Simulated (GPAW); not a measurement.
Set up this calculation in GPAW 26.7.0, as an ASE script.

* Task: single point
* Functional: PBEsol
* Potentials or basis: PAW data sets generated in the run's folder for this functional
* Cutoff: 800 eV
* Basis: pw
* k mesh: 10 × 10 × 10
* Occupations: fermi-dirac, width 0.05 eV
* Spin: no spin polarisation
* Maxiter: 150

ZrB:

```
Zr B
1.0
     0.00000    2.32500    2.32500
     2.32500    0.00000    2.32500
     2.32500    2.32500    0.00000
Zr B
1 1
Direct
  0.00000 0.00000 0.00000
  0.50000 0.50000 0.50000
```

These files were run (other wordings do the same):

run.py

```python
from ase import Atoms
from ase.dft.bandgap import bandgap
from ase.io import write
from ase.units import Bohr, GPa
from gpaw import GPAW, PW, setup_paths
from gpaw.elf import elf_from_dft_calculation

setup_paths.insert(0, '.')

atoms = Atoms(['Zr', 'B'],
              cell=[[0.0, 2.325, 2.325],
                    [2.325, 0.0, 2.325],
                    [2.325, 2.325, 0.0]],
              scaled_positions=[[0.0, 0.0, 0.0],
                                [0.5, 0.5, 0.5]],
              pbc=True)

calc = GPAW(mode=PW(800),
            xc='PBEsol',
            kpts={'size': (10, 10, 10), 'gamma': True},
            occupations={'name': 'fermi-dirac', 'width': 0.05},
            nbands=17,
            convergence={'density': 1e-05, 'energy': 1e-05},
            maxiter=150,
            txt='gpaw.txt')
atoms.calc = calc
energy = atoms.get_potential_energy()
forces = atoms.get_forces()
stress = atoms.get_stress()
calc.write('gs.gpw')
write('result.traj', atoms)
print(f'Energy: {energy:.6f} eV')
print('Forces (eV/A):')
print(forces.round(4))
print('Stress (GPa):', (stress / GPa).round(3))
print('Fermi level:', round(calc.get_fermi_level(), 4), 'eV')
print(f'Gap: {bandgap(calc)[0]:.4f} eV, direct: {bandgap(calc, direct=True)[0]:.4f} eV')

# fields on the real-space grid
write('density.cube', atoms, data=calc.get_pseudo_density() * Bohr**3)
write('potential.cube', atoms, data=calc.get_electrostatic_potential())
write('elf.cube', atoms, data=elf_from_dft_calculation(calc).data)
```

Potentials or basis: PAW data sets generated in the run's folder for this functional, pw.

Launch:

```bash
$ gpaw-setup -f PBEsol B Zr
$ OMP_NUM_THREADS=1 python run.py
```

It gave:

```
Pressure               : 28.6 GPa
Band gap on the k mesh : none (metal or under the smearing width)
```

Caveat: the pressure on the cell as given is tens of GPa.

Run time: 24 s on 1 thread of Arm Neoverse V2 (shared host), peak memory 0.17 GiB.
